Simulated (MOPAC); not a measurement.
# PM6-ORG run of C12H8S2 (thianthrene)

Aim: the adiabatic ionisation energy of C12H8S2 (thianthrene) at PM6-ORG, from 2 runs. 

The calculation is run with MOPAC 23.2.5.

22 further runs of the same task are left out: 22 set aside as unsound or not needed.

**Experimental background.**

From CRC Handbook of Chemistry and Physics, for the gas at 298.15 K: heat of formation 68.4 kcal/mol.

How close the calculation comes is told below.

## (1) The structure to begin with

The species is C12H8S2 (22 atoms), meant as a singlet with charge 0. As SMILES, `c1ccc2c(c1)Sc1ccccc1S2`. All atoms were displaced at random from a relaxed shape. The run starts from this shape.

Some bond lengths: C1–C2 1.373 Å, C2–C3 1.387 Å, C3–C4 1.384 Å, C4–C5 1.389 Å, C1–C6 1.382 Å, C5–C6 1.405 Å, C5–S7 1.744 Å, S7–C8 1.783 Å, C8–C9 1.390 Å, C9–C10 1.386 Å, C10–C11 1.413 Å, C11–C12 1.381 Å, C8–C13 1.384 Å, C12–C13 1.399 Å, C4–S14 1.770 Å, C13–S14 1.746 Å. Some angles: C1–C2–C3 120.7°, C2–C1–C6 119.9°, C2–C3–C4 120.1°, C3–C4–C5 119.7°, C3–C4–S14 118.6°, C5–C4–S14 121.7°, C4–C5–C6 119.6°, C4–C5–S7 122.8°, C6–C5–S7 117.4°, C1–C6–C5 119.9°.

## (2) A structure relaxation at PM6-ORG

The input, run.mop:

```
PM6-ORG DISP GNORM=0.05 CYCLES=300 GRADIENTS MULLIK AUX(PRECISION=6) T=10M THREADS=1
C12H8S2

C -3.480343 1 -0.492683 1 1.073575 1
C -2.910705 1 -1.675018 1 1.475701 1
C -1.673886 1 -2.066879 1 0.986210 1
C -0.995416 1 -1.261739 1 0.088105 1
C -1.560595 1 -0.061749 1 -0.323043 1
C -2.832654 1 0.304540 1 0.148412 1
S -0.817035 1 0.972476 1 -1.514700 1
C 0.895421 1 0.866603 1 -1.030271 1
C 1.645195 1 2.035527 1 -1.083719 1
C 2.987024 1 2.015246 1 -0.736853 1
C 3.583356 1 0.807619 1 -0.311041 1
C 2.812951 1 -0.336755 1 -0.242039 1
C 1.462086 1 -0.322941 1 -0.606677 1
S 0.562878 1 -1.817617 1 -0.539667 1
H -4.457709 1 -0.203581 1 1.435069 1
H -3.446358 1 -2.311434 1 2.181771 1
H -1.203112 1 -2.975207 1 1.329217 1
H -3.260972 1 1.248495 1 -0.188016 1
H 1.207988 1 2.963947 1 -1.419572 1
H 3.588750 1 2.901047 1 -0.810623 1
H 4.601827 1 0.797472 1 -0.062031 1
H 3.247543 1 -1.279476 1 0.091086 1
```

Started as:

```sh
$ mopac run.mop
```

run.out:

```text
MOPAC v23.2.5
PM6-ORG CALCULATION RESULTS
[...]
 *  GNORM      - EXIT WHEN GRADIENT NORM DROPS BELOW 0.050
[...]
           Empirical Formula: C12 H8 S2  =    22 atoms
      MOLECULAR POINT GROUP   :   C2v
[...]
 CYCLE:     1 TIME:   0.027 TIME LEFT: 10.00M  GRAD.:    83.592 HEAT:  59.36263
[...]
 CYCLE:    64 TIME:   0.016 TIME LEFT:  9.98M  GRAD.:     0.041 HEAT:  55.52052
[...]
     SCF FIELD WAS ACHIEVED
[...]
                              SUM =         55.52052 KCAL/MOL = FINAL HEAT OF FORMATION
          TOTAL ENERGY            =      -1905.56595 EV
          ELECTRONIC ENERGY       =     -11327.52287 EV
          CORE-CORE REPULSION     =       9421.95692 EV
          COSMO AREA              =        223.39 SQUARE ANGSTROMS
          COSMO VOLUME            =        240.97 CUBIC ANGSTROMS
          GRADIENT NORM           =          0.04078          =       0.00869 PER ATOM
          IONIZATION POTENTIAL    =          8.061524 EV
          HOMO LUMO ENERGIES (EV) =         -8.062 -0.186
          NO. OF FILLED LEVELS    =         34
          MOLECULAR WEIGHT        =        216.3152         POINT GROUP:  C2v
[...]
              NET ATOMIC CHARGES AND DIPOLE CONTRIBUTIONS
  ATOM NO.   TYPE          CHARGE      No. of ELECS.   s-Pop       p-Pop       d-Pop
    1          C          -0.055582        4.0556     1.03214     3.02344
    2          C          -0.055565        4.0556     1.03213     3.02343
    3          C          -0.046122        4.0461     1.03200     3.01412
    4          C          -0.010402        4.0104     1.04684     2.96356
    5          C          -0.010416        4.0104     1.04684     2.96358
    6          C          -0.046113        4.0461     1.03200     3.01411
    7          S          -0.081954        6.0820     1.92421     4.05380     0.10394
    8          C          -0.010469        4.0105     1.04684     2.96363
    9          C          -0.046077        4.0461     1.03201     3.01407
   10          C          -0.055590        4.0556     1.03214     3.02345
   11          C          -0.055549        4.0555     1.03213     3.02342
   12          C          -0.046156        4.0462     1.03200     3.01416
[...]
 DIPOLE           X         Y         Z       TOTAL
 POINT-CHG.     0.152     0.526     1.277     1.389
 HYBRID         0.029     0.101     0.245     0.266
 SUM            0.181     0.627     1.521     1.656
[...]
 * JOB ENDED NORMALLY *
[...]
```

It took 1.4 s on 1 thread of Arm Neoverse N1, shared host.

The path in brief:

| step | energy from the first frame kept (eV) | largest force (eV/Å) |
| --- | --- | --- |
| 0 | 0.0000 | 1.6026 |
| 3 | -0.1230 | 0.5951 |
| 6 | -0.1410 | 0.5675 |
| 9 | -0.1520 | 0.2850 |
| 12 | -0.1549 | 0.1848 |
| 15 | -0.1567 | 0.1258 |
| 18 | -0.1578 | 0.0913 |
| 21 | -0.1588 | 0.1351 |
| 24 | -0.1595 | 0.0377 |
| 27 | -0.1602 | 0.0427 |
| 30 | -0.1616 | 0.0524 |
| 33 | -0.1634 | 0.0427 |
| 36 | -0.1652 | 0.0461 |
| 39 | -0.1661 | 0.0302 |
| 42 | -0.1665 | 0.0126 |
| 45 | -0.1666 | 0.0075 |
| 48 | -0.1666 | 0.0012 |
| 51 | -0.1666 | 0.0014 |
| 54 | -0.1663 | 0.0872 |
| 57 | -0.1666 | 0.0256 |
| 60 | -0.1666 | 0.0045 |
| 63 | -0.1666 | 0.0006 |

After the run. Some bond lengths: C1–C2 1.393 Å, C2–C3 1.392 Å, C3–C4 1.398 Å, C4–C5 1.398 Å, C1–C6 1.392 Å, C5–C6 1.397 Å, C5–S7 1.773 Å, S7–C8 1.773 Å, C8–C9 1.398 Å, C9–C10 1.392 Å, C10–C11 1.393 Å, C11–C12 1.392 Å, C8–C13 1.398 Å, C12–C13 1.397 Å, C4–S14 1.773 Å, C13–S14 1.773 Å. Some angles: C1–C2–C3 120.3°, C2–C1–C6 120.3°, C2–C3–C4 119.6°, C3–C4–C5 120.1°, C3–C4–S14 117.7°, C5–C4–S14 122.2°, C4–C5–C6 120.1°, C4–C5–S7 122.2°, C6–C5–S7 117.7°, C1–C6–C5 119.6°.

## (3) The doublet cation: a geometry optimisation at PM6-ORG

The input, calc.mop:

```
PM6-ORG UHF CHARGE=1 GNORM=0.05 CYCLES=300 DISP AUX(PRECISION=9) THREADS=1


C     -3.576053 1    -0.558877 1     1.005079 1
C     -2.997746 1    -1.752851 1     1.428734 1
C     -1.718921 1    -2.103190 1     1.005572 1
C     -1.024066 1    -1.258978 1     0.135187 1
C     -1.604771 1    -0.060665 1    -0.290323 1
C     -2.881041 1     0.295363 1     0.153941 1
S     -0.794845 1     1.031413 1    -1.427916 1
C      0.919438 1     0.913538 1    -0.991912 1
C      1.702064 1     2.064307 1    -1.119461 1
C      3.064394 1     2.003771 1    -0.840883 1
C      3.643161 1     0.809559 1    -0.418509 1
C      2.864962 1    -0.334808 1    -0.270289 1
C      1.500285 1    -0.285047 1    -0.567243 1
S      0.571773 1    -1.788642 1    -0.426563 1
H     -4.572237 1    -0.288475 1     1.342781 1
H     -3.543291 1    -2.413146 1     2.096473 1
H     -1.297954 1    -3.040545 1     1.368027 1
H     -3.364302 1     1.224619 1    -0.146232 1
H      1.285597 1     3.019644 1    -1.437350 1
H      3.675860 1     2.894778 1    -0.949306 1
H      4.705819 1     0.769805 1    -0.197808 1
H      3.353747 1    -1.246276 1     0.072604 1
```

Started as:

```sh
$ mopac calc.mop
```

calc.out:

```text
MOPAC v23.2.5
PM6-ORG CALCULATION RESULTS
[...]
 *  GNORM      - EXIT WHEN GRADIENT NORM DROPS BELOW 0.050
[...]
           Empirical Formula: C12 H8 S2  =    22 atoms
      MOLECULAR POINT GROUP   :   C2v
[...]
 CYCLE:     1 TIME:   0.043 TIME LEFT:  2.00D  GRAD.:    67.489 HEAT:  231.7354
[...]
 CYCLE:    79 TIME:   0.023 TIME LEFT:  2.00D  GRAD.:     0.262 HEAT:  225.2655
[...]
     SCF FIELD WAS ACHIEVED
[...]
                              SUM =        225.26552 KCAL/MOL = FINAL HEAT OF FORMATION
          TOTAL ENERGY            =      -1898.24519 EV
          ELECTRONIC ENERGY       =     -11274.88808 EV
          CORE-CORE REPULSION     =       9376.64289 EV
          COSMO AREA              =        222.28 SQUARE ANGSTROMS
          COSMO VOLUME            =        238.62 CUBIC ANGSTROMS
          GRADIENT NORM           =          0.26247          =       0.05596 PER ATOM
          IONIZATION POTENTIAL    =         12.024064 EV
          ALPHA SOMO LUMO (EV)    =        -12.024 -4.425
          BETA  SOMO LUMO (EV)    =        -12.376 -6.707
          NO. OF ALPHA ELECTRONS  =         34
          NO. OF BETA  ELECTRONS  =         33
          MOLECULAR WEIGHT        =        216.3152         POINT GROUP:  D2h
[...]
              NET ATOMIC CHARGES AND DIPOLE CONTRIBUTIONS
  ATOM NO.   TYPE          CHARGE      No. of ELECS.   s-Pop       p-Pop       d-Pop
    1          C          -0.028276        4.0283     1.03997     2.98830
    2          C           0.014475        3.9855     1.04335     2.94218
    3          C          -0.048384        4.0484     1.03393     3.01445
    4          C          -0.043899        4.0439     1.05574     2.98816
    5          C          -0.157299        4.1573     1.05959     3.09771
    6          C          -0.012310        4.0123     1.03410     2.97821
    7          S           0.536228        5.4638     1.90139     3.44132     0.12107
    8          C          -0.157362        4.1574     1.05959     3.09777
    9          C          -0.012335        4.0123     1.03412     2.97822
   10          C          -0.028276        4.0283     1.04001     2.98827
   11          C           0.014480        3.9855     1.04337     2.94215
   12          C          -0.048328        4.0483     1.03394     3.01439
[...]
 DIPOLE           X         Y         Z       TOTAL
 POINT-CHG.    -0.761     1.578    -0.552     1.837
 HYBRID         0.025    -0.051     0.020     0.061
 SUM           -0.736     1.527    -0.531     1.776
[...]
                    (S**2)  =    1.039318
[...]
 * JOB ENDED NORMALLY *
[...]
```

Run time: 2.7 s. Hardware: 1 thread of Arm Neoverse N1, shared host.

The path in brief:

| step | energy from the first frame kept (eV) | largest force (eV/Å) |
| --- | --- | --- |
| 0 | 0.0000 | 1.1382 |
| 4 | -0.1292 | 0.4397 |
| 8 | -0.1609 | 0.3395 |
| 12 | -0.1688 | 0.3992 |
| 16 | -0.1778 | 0.1998 |
| 20 | -0.1927 | 0.2491 |
| 24 | -0.2139 | 0.2259 |
| 28 | -0.2441 | 0.2804 |
| 32 | -0.2637 | 0.2239 |
| 36 | -0.2734 | 0.0601 |
| 40 | -0.2781 | 0.0496 |
| 44 | -0.2797 | 0.0466 |
| 48 | -0.2803 | 0.0164 |
| 52 | -0.2805 | 0.0101 |
| 56 | -0.2806 | 0.0051 |
| 60 | -0.2806 | 0.0035 |
| 64 | -0.2802 | 0.0351 |
| 68 | -0.2804 | 0.0804 |
| 72 | -0.2806 | 0.0138 |
| 76 | -0.2806 | 0.0048 |
| 78 | -0.2806 | 0.0037 |

After the run. Some bond lengths: C1–C2 1.405 Å, C2–C3 1.386 Å, C3–C4 1.411 Å, C4–C5 1.407 Å, C1–C6 1.381 Å, C5–C6 1.421 Å, C5–S7 1.716 Å, S7–C8 1.716 Å, C8–C9 1.421 Å, C9–C10 1.381 Å, C10–C11 1.405 Å, C11–C12 1.386 Å, C8–C13 1.407 Å, C12–C13 1.411 Å, C4–S14 1.744 Å, C13–S14 1.744 Å. Some angles: C1–C2–C3 120.2°, C2–C1–C6 120.2°, C2–C3–C4 120.3°, C3–C4–C5 119.8°, C3–C4–S14 115.1°, C5–C4–S14 125.2°, C4–C5–C6 119.1°, C4–C5–S7 125.7°, C6–C5–S7 115.2°, C1–C6–C5 120.4°.

## (4) Results

At PM6-ORG:

| quantity | value |
| --- | --- |
| run 1, PM6-ORG: total energy at the end | -70.02826 Eh |
| run 1, PM6-ORG: dipole moment | 1.66 D |
| run 1, PM6-ORG: HOMO energy | -8.06 eV |
| run 1, PM6-ORG: LUMO energy | -0.19 eV |
| run 1, PM6-ORG: HOMO–LUMO gap | 7.88 eV |
| run 1, PM6-ORG: dispersion energy | -214.47 kJ/mol |
| run 1, PM6-ORG: heat of formation | 55.5 kcal/mol |
| doublet cation: total energy at the end | -69.75922 Eh |
| doublet cation: HOMO energy (over α and β) | -12.02 eV |
| doublet cation: LUMO energy (over α and β) | -6.71 eV |
| doublet cation: dispersion energy | -210.63 kJ/mol |
| doublet cation: heat of formation | 225.3 kcal/mol |
| doublet cation: ⟨S²⟩ | 1.039 |
| adiabatic ionisation energy (to the doublet cation, no zero-point term) | 7.361 eV |

The adiabatic ionisation energy (to the doublet cation, no zero-point term) is 7.36 eV (710 kJ/mol). The optimisation (run 1, PM6-ORG) took 63 steps and changed the energy by -0.167 eV. Mulliken charges (run 1, PM6-ORG) run from -0.16 on S7 to +0.11 on H18. The measured heat of formation at 298 K is 68.4 kcal/mol (CRC Handbook of Chemistry and Physics); the method is off by -12.8 kcal/mol. ⟨S²⟩ (doublet cation) is 1.04 where a pure doublet has 0.75: the reference is spin-contaminated. The optimisation (doublet cation) took 78 steps and changed the energy by -0.281 eV.
